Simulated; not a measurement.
# SnSe: a strain scan

Aim: for SnSe, see how energy and stress answer to the strain pattern (1, 0, 0, 0, 0, 0).

Program: an electronic-structure code. Level of theory: DFT LDA, scalar-relativistic, plane waves, PAW. These are calculated values, not measurements.

### Step 1. The structure to begin with

The structure is cubic, space group Fm-3m (No. 225). Conventional cell: a = 6.020 Å, b = 6.020 Å, c = 6.020 Å, α = 90.00°, β = 90.00°, γ = 90.00°. Sn (site symmetry m-3m) is surrounded by 6 Se at 3.01 Å. Se (site symmetry m-3m) is surrounded by 6 Sn at 3.01 Å.

Coordinates:

```cif
data_structure
_symmetry_space_group_name_H-M 'P 1'
_symmetry_Int_Tables_number 1
_cell_length_a 4.2568
_cell_length_b 4.2568
_cell_length_c 4.2568
_cell_angle_alpha 60.000
_cell_angle_beta 60.000
_cell_angle_gamma 60.000
_cell_volume 54.54
loop_
_atom_site_label
_atom_site_type_symbol
_atom_site_fract_x
_atom_site_fract_y
_atom_site_fract_z
_atom_site_occupancy
Sn1 Sn 0.00000 0.00000 0.00000 1
Se1 Se 0.50000 0.50000 0.50000 1
```

The structure comes from the Crystallography Open Database.

### Step 2. Probe: one point at the start

Input file input.yaml:

```yaml
crystal:
  lattice:
    - [0.0, 3.01, 3.01]
    - [3.01, 0.0, 3.01]
    - [3.01, 3.01, 0.0]
  atoms:
    - { symbol: Sn, position: [0.0, 0.0, 0.0] }
    - { symbol: Se, position: [0.5, 0.5, 0.5] }
basis:
  ecutwfc: 350.0
kpoints:
  mp_grid: { grid: [6, 6, 6] }
hamiltonian:
  xc: lda
scf:
  occupations: { method: gaussian, width: 0.1 }
output:
  forces: true
  stress: true
  eigenvalues: true
```

Run with:

```
dft run input.yaml --threads 1 --pin off --max-ram 2560MiB --backend cpu --events-out ev --progress --plain --runs-dir out
```

Log (excerpt; [...] marks lines left out):

```text
Warning: basis.ecutwfc = 350 eV is below the records' recommended 420 eV, and the density's cutoff is lower with it unless basis.ecutrho_ratio is high enough to keep the records' density cutoff: compare with a run at a higher cutoff
Warning: RAYON_NUM_THREADS=1 ignored (pool sized by the plan → 1); use --threads N
[...]
Pseudopotentials: kind: paw
Pseudopotential: Sn, paw, valence charge 14, recommended cutoff 420 eV (normal), Sn.paw
Pseudopotential: Se, paw, valence charge 16, recommended cutoff 420 eV (normal), Se.paw
Functional definition: SPW92
[...]
Crystal: 2 atoms, lattice volume = 54.542 Å³
Basis set: ecut = 350 eV, 869 PW (Γ)
Bands: 19, of which v1, the nominal top of the filled ones, is band 15 counted from 1 (14 counted from 0)
Symmetry: 48 space group operations
Space group: Fm-3m (ITA 225), of the structure as read, at distance tolerance 3.8e-5 Å
k-points: 16 of 216
[...]
SCF iter   1: F=—  HF=-11263.642356 eV  |F-HF|=—  |Δ(HF+E_count)|=         —  Δρ=4.98e-3  dr2=9.17e-3  ethr=1.77e-3  ⟨swp⟩=5.6  Hψ=1407  notcnv=0
[...]
SCF iter   6: F=-11263.636680 eV  HF=-11263.636680 eV  |F-HF|=4.71e-8  |Δ(HF+E_count)|=   3.93e-7  Δρ=1.04e-5  dr2=6.06e-8  ethr=3.33e-10  ⟨swp⟩=5.9  Hψ=1434  notcnv=0
[...]
SCF converged after 6 iterations
Free energy (F): -11263.636680 eV
[...]
E sigma→0 (E₀):  -11263.636680 eV
Entropy (-TS):   -0.000000 eV (-0.000 meV/atom)
Fermi energy:    8.939380 eV
[...]
--- Forces (eV/Å), atoms counted from 1 ---
  atom   1  Sn     0.00000000    -0.00000000     0.00000000
  atom   2  Se     0.00000000    -0.00000000    -0.00000000
[...]
--- Stress (GPa, compression-positive) ---
       -3.663613      -0.000000       0.000000
       -0.000000      -3.663613      -0.000000
        0.000000      -0.000000      -3.663613
  P = ⅓ Tr σ = -3.6636 GPa (-36.636 kbar)
--- Band table (eV; the first three rows and the last of 16) ---
  k-point 0: bands = ["-39.1167", "-39.1167", "-39.1148", "-39.1148", "-39.1148", "-12.7481", "-12.7481", "-12.7457", "-12.7457", "-12.7457", "-5.1679", "3.5030", "6.5684", "6.5684", "6.5684", "12.9556", "12.9556", "12.9556", "14.6242"]
[...]
```

It took 0.98 s on 1 thread of AMD EPYC 7R13 (Zen 3), shared host; peak memory 0.32 GiB.

The cell is taken as given, not relaxed at this level.

### Step 3. The reference: the undisturbed cell on the scan's mesh

Edit input.yaml of step 2 so:

```diff
@@ -11,3 +11,3 @@
 kpoints:
-  mp_grid: { grid: [6, 6, 6] }
+  mp_grid: { grid: [8, 8, 8] }
 hamiltonian:
@@ -15,3 +15,3 @@
 scf:
-  occupations: { method: gaussian, width: 0.1 }
+  occupations: { method: gaussian, width: 0.05 }
 output:
```

Run with:

```
dft run input.yaml --threads 1 --pin off --max-ram 2560MiB --backend cpu --events-out ev --progress --plain --runs-dir out
```

Log (excerpt; [...] marks lines left out):

```text
Warning: basis.ecutwfc = 350 eV is below the records' recommended 420 eV, and the density's cutoff is lower with it unless basis.ecutrho_ratio is high enough to keep the records' density cutoff: compare with a run at a higher cutoff
Warning: RAYON_NUM_THREADS=1 ignored (pool sized by the plan → 1); use --threads N
[...]
[... 4 set-up lines as earlier in the session ...]
[...]
Crystal: 2 atoms, lattice volume = 54.542 Å³
Basis set: ecut = 350 eV, 869 PW (Γ)
Bands: 19, of which v1, the nominal top of the filled ones, is band 15 counted from 1 (14 counted from 0)
[... 2 set-up lines as earlier in the session ...]
k-points: 29 of 512
[...]
SCF iter   1: F=—  HF=-11263.623766 eV  |F-HF|=—  |Δ(HF+E_count)|=         —  Δρ=5.00e-3  dr2=7.62e-3  ethr=1.77e-3  ⟨swp⟩=6.0  Hψ=2617  notcnv=0
[...]
SCF iter   6: F=-11263.618737 eV  HF=-11263.618737 eV  |F-HF|=6.58e-8  |Δ(HF+E_count)|=   4.45e-7  Δρ=1.16e-5  dr2=6.86e-8  ethr=3.33e-10  ⟨swp⟩=5.7  Hψ=2601  notcnv=0
[...]
SCF converged after 6 iterations
Free energy (F): -11263.618737 eV
[...]
E sigma→0 (E₀):  -11263.618737 eV
Fermi energy:    8.946531 eV
[...]
--- Forces (eV/Å), atoms counted from 1 ---
  atom   1  Sn     0.00000000    -0.00000000     0.00000000
  atom   2  Se     0.00000000    -0.00000000     0.00000000
[...]
--- Stress (GPa, compression-positive) ---
       -3.350391      -0.000000      -0.000000
       -0.000000      -3.350391      -0.000000
       -0.000000       0.000000      -3.350391
  P = ⅓ Tr σ = -3.3504 GPa (-33.504 kbar)
--- Band table (eV; the first three rows and the last of 29) ---
  k-point 0: bands = ["-39.0874", "-39.0874", "-39.0855", "-39.0855", "-39.0855", "-12.7411", "-12.7411", "-12.7391", "-12.7391", "-12.7391", "-5.1528", "3.5101", "6.5818", "6.5818", "6.5818", "12.9592", "12.9592", "12.9592", "14.6271"]
[...]
```

It took 1.2 s on 1 thread of AMD EPYC 7R13 (Zen 3), shared host; peak memory 0.37 GiB.

Reference values: F = -11263.6187 eV; pressure -3.35 GPa; largest force 0.000 eV/Å; gap on the mesh 0.61 eV.

### Step 4. Next: a strain scan

The cell is strained by ε times the Voigt pattern (1, 0, 0, 0, 0, 0) (xx, yy, zz, yz, xz, xy; engineering shear), with fractional coordinates fixed (clamped ions). The stress on the pattern is the sum of the stress components weighted by it, tension positive.

### Step 5. At ε = -0.0600

Edit input.yaml of step 3 so:

```diff
@@ -3,4 +3,4 @@
     - [0.0, 3.01, 3.01]
-    - [3.01, 0.0, 3.01]
-    - [3.01, 3.01, 0.0]
+    - [2.8294, 0.0, 3.01]
+    - [2.8294, 3.01, 0.0]
   atoms:
```

Run with:

```
dft run input.yaml --threads 1 --pin off --max-ram 2560MiB --backend cpu --events-out ev --progress --plain --runs-dir out
```

Log (excerpt; [...] marks lines left out):

```text
Warning: basis.ecutwfc = 350 eV is below the records' recommended 420 eV, and the density's cutoff is lower with it unless basis.ecutrho_ratio is high enough to keep the records' density cutoff: compare with a run at a higher cutoff
Warning: RAYON_NUM_THREADS=1 ignored (pool sized by the plan → 1); use --threads N
[...]
[... 4 set-up lines as earlier in the session ...]
[...]
Crystal: 2 atoms, lattice volume = 51.269 Å³
Basis set: ecut = 350 eV, 773 PW (Γ)
Bands: 19, of which v1, the nominal top of the filled ones, is band 15 counted from 1 (14 counted from 0)
Symmetry: 16 space group operations
Space group: I4/mmm (ITA 139), of the structure as read, at distance tolerance 3.7e-5 Å
k-points: 59 of 512
[...]
SCF iter   1: F=—  HF=-11263.597927 eV  |F-HF|=—  |Δ(HF+E_count)|=         —  Δρ=5.34e-3  dr2=7.30e-3  ethr=1.77e-3  ⟨swp⟩=6.1  Hψ=5401  notcnv=0
[...]
SCF iter   6: F=-11263.592961 eV  HF=-11263.592961 eV  |F-HF|=4.00e-11  |Δ(HF+E_count)|=   6.67e-8  Δρ=7.76e-6  dr2=1.40e-8  ethr=3.33e-10  ⟨swp⟩=5.4  Hψ=5004  notcnv=0
[...]
SCF converged after 6 iterations
Free energy (F): -11263.592961 eV
[...]
E sigma→0 (E₀):  -11263.592961 eV
Fermi energy:    9.930761 eV
[...]
--- Forces (eV/Å), atoms counted from 1 ---
  atom   1  Sn     0.00000000     0.00000000     0.00000000
  atom   2  Se    -0.00000000     0.00000000    -0.00000000
[...]
--- Stress (GPa, compression-positive) ---
        7.078062       0.000000      -0.000000
        0.000000      -2.769165      -0.000000
       -0.000000      -0.000000      -2.769165
  P = ⅓ Tr σ = 0.5132 GPa (5.132 kbar)
--- Band table (eV; the first three rows and the last of 59) ---
  k-point 0: bands = ["-38.3217", "-38.3167", "-38.3167", "-38.3132", "-38.3114", "-11.8262", "-11.8190", "-11.8147", "-11.8102", "-11.8102", "-4.6822", "4.6708", "6.8754", "7.5339", "7.5339", "13.6144", "13.6144", "15.2505", "15.3539"]
[...]
```

It took 2.1 s on 1 thread of AMD EPYC 7R13 (Zen 3), shared host; peak memory 0.38 GiB.

### Step 6. At ε = 0.0450

Edit input.yaml of step 5 so:

```diff
@@ -3,4 +3,4 @@
     - [0.0, 3.01, 3.01]
-    - [2.8294, 0.0, 3.01]
-    - [2.8294, 3.01, 0.0]
+    - [3.14545, 0.0, 3.01]
+    - [3.14545, 3.01, 0.0]
   atoms:
```

Run with:

```
dft run input.yaml --threads 1 --pin off --max-ram 2560MiB --backend cpu --events-out ev --progress --plain --runs-dir out
```

Log (excerpt; [...] marks lines left out):

```text
[...]
SCF converged after 6 iterations
Free energy (F): -11263.534235 eV
[...]
E sigma→0 (E₀):  -11263.534235 eV
Fermi energy:    8.271567 eV
[...]
--- Forces (eV/Å), atoms counted from 1 ---
  atom   1  Sn     0.00000000     0.00000000     0.00000000
  atom   2  Se     0.00000000     0.00000000     0.00000000
[...]
--- Stress (GPa, compression-positive) ---
       -7.240104       0.000000       0.000000
        0.000000      -3.753612       0.000000
        0.000000      -0.000000      -3.753612
  P = ⅓ Tr σ = -4.9158 GPa (-49.158 kbar)
--- Band table (eV; the first three rows and the last of 59) ---
  k-point 0: bands = ["-39.6080", "-39.6060", "-39.6035", "-39.6031", "-39.6031", "-13.3854", "-13.3787", "-13.3787", "-13.3662", "-13.3656", "-5.5001", "2.7657", "5.9414", "5.9414", "6.3381", "11.5559", "12.5059", "12.5059", "13.8465"]
[...]
```

Wall time 2.6 s (1 thread of AMD EPYC 7R13 (Zen 3), shared host); peak memory 0.4 GiB.

### Step 7. Point ε = -0.0300

Edit input.yaml of step 6 so:

```diff
@@ -3,4 +3,4 @@
     - [0.0, 3.01, 3.01]
-    - [3.14545, 0.0, 3.01]
-    - [3.14545, 3.01, 0.0]
+    - [2.9197, 0.0, 3.01]
+    - [2.9197, 3.01, 0.0]
   atoms:
```

Run with:

```
dft run input.yaml --threads 1 --pin off --max-ram 2560MiB --backend cpu --events-out ev --progress --plain --runs-dir out
```

Log (excerpt; [...] marks lines left out):

```text
Warning: basis.ecutwfc = 350 eV is below the records' recommended 420 eV, and the density's cutoff is lower with it unless basis.ecutrho_ratio is high enough to keep the records' density cutoff: compare with a run at a higher cutoff
Warning: RAYON_NUM_THREADS=1 ignored (pool sized by the plan → 1); use --threads N
[...]
[... 4 set-up lines as earlier in the session ...]
[...]
Crystal: 2 atoms, lattice volume = 52.906 Å³
Basis set: ecut = 350 eV, 797 PW (Γ)
Bands: 19, of which v1, the nominal top of the filled ones, is band 15 counted from 1 (14 counted from 0)
[... 1 set-up line as earlier in the session ...]
Space group: I4/mmm (ITA 139), of the structure as read, at distance tolerance 3.8e-5 Å
k-points: 59 of 512
[...]
SCF iter   1: F=—  HF=-11263.637257 eV  |F-HF|=—  |Δ(HF+E_count)|=         —  Δρ=5.15e-3  dr2=7.48e-3  ethr=1.77e-3  ⟨swp⟩=6.0  Hψ=5368  notcnv=0
[...]
SCF iter   6: F=-11263.632305 eV  HF=-11263.632305 eV  |F-HF|=1.61e-8  |Δ(HF+E_count)|=   2.07e-7  Δρ=9.63e-6  dr2=3.58e-8  ethr=3.33e-10  ⟨swp⟩=5.3  Hψ=5135  notcnv=0
[...]
SCF converged after 6 iterations
Free energy (F): -11263.632305 eV
[...]
E sigma→0 (E₀):  -11263.632305 eV
Fermi energy:    9.425677 eV
[...]
--- Forces (eV/Å), atoms counted from 1 ---
  atom   1  Sn     0.00000000    -0.00000000    -0.00000000
  atom   2  Se    -0.00000000     0.00000000     0.00000000
[...]
--- Stress (GPa, compression-positive) ---
        0.960114       0.000000      -0.000000
        0.000000      -3.069634       0.000000
       -0.000000       0.000000      -3.069634
  P = ⅓ Tr σ = -1.7264 GPa (-17.264 kbar)
--- Band table (eV; the first three rows and the last of 59) ---
  k-point 0: bands = ["-38.7155", "-38.7123", "-38.7123", "-38.7119", "-38.7100", "-12.2957", "-12.2914", "-12.2868", "-12.2854", "-12.2854", "-4.9181", "4.0641", "6.7328", "7.0440", "7.0440", "13.2786", "13.2786", "14.0405", "14.9751"]
[...]
```

It took 2.7 s on 1 thread of AMD EPYC 7R13 (Zen 3), shared host; peak memory 0.38 GiB.

(Continued in part 2 of 2.)
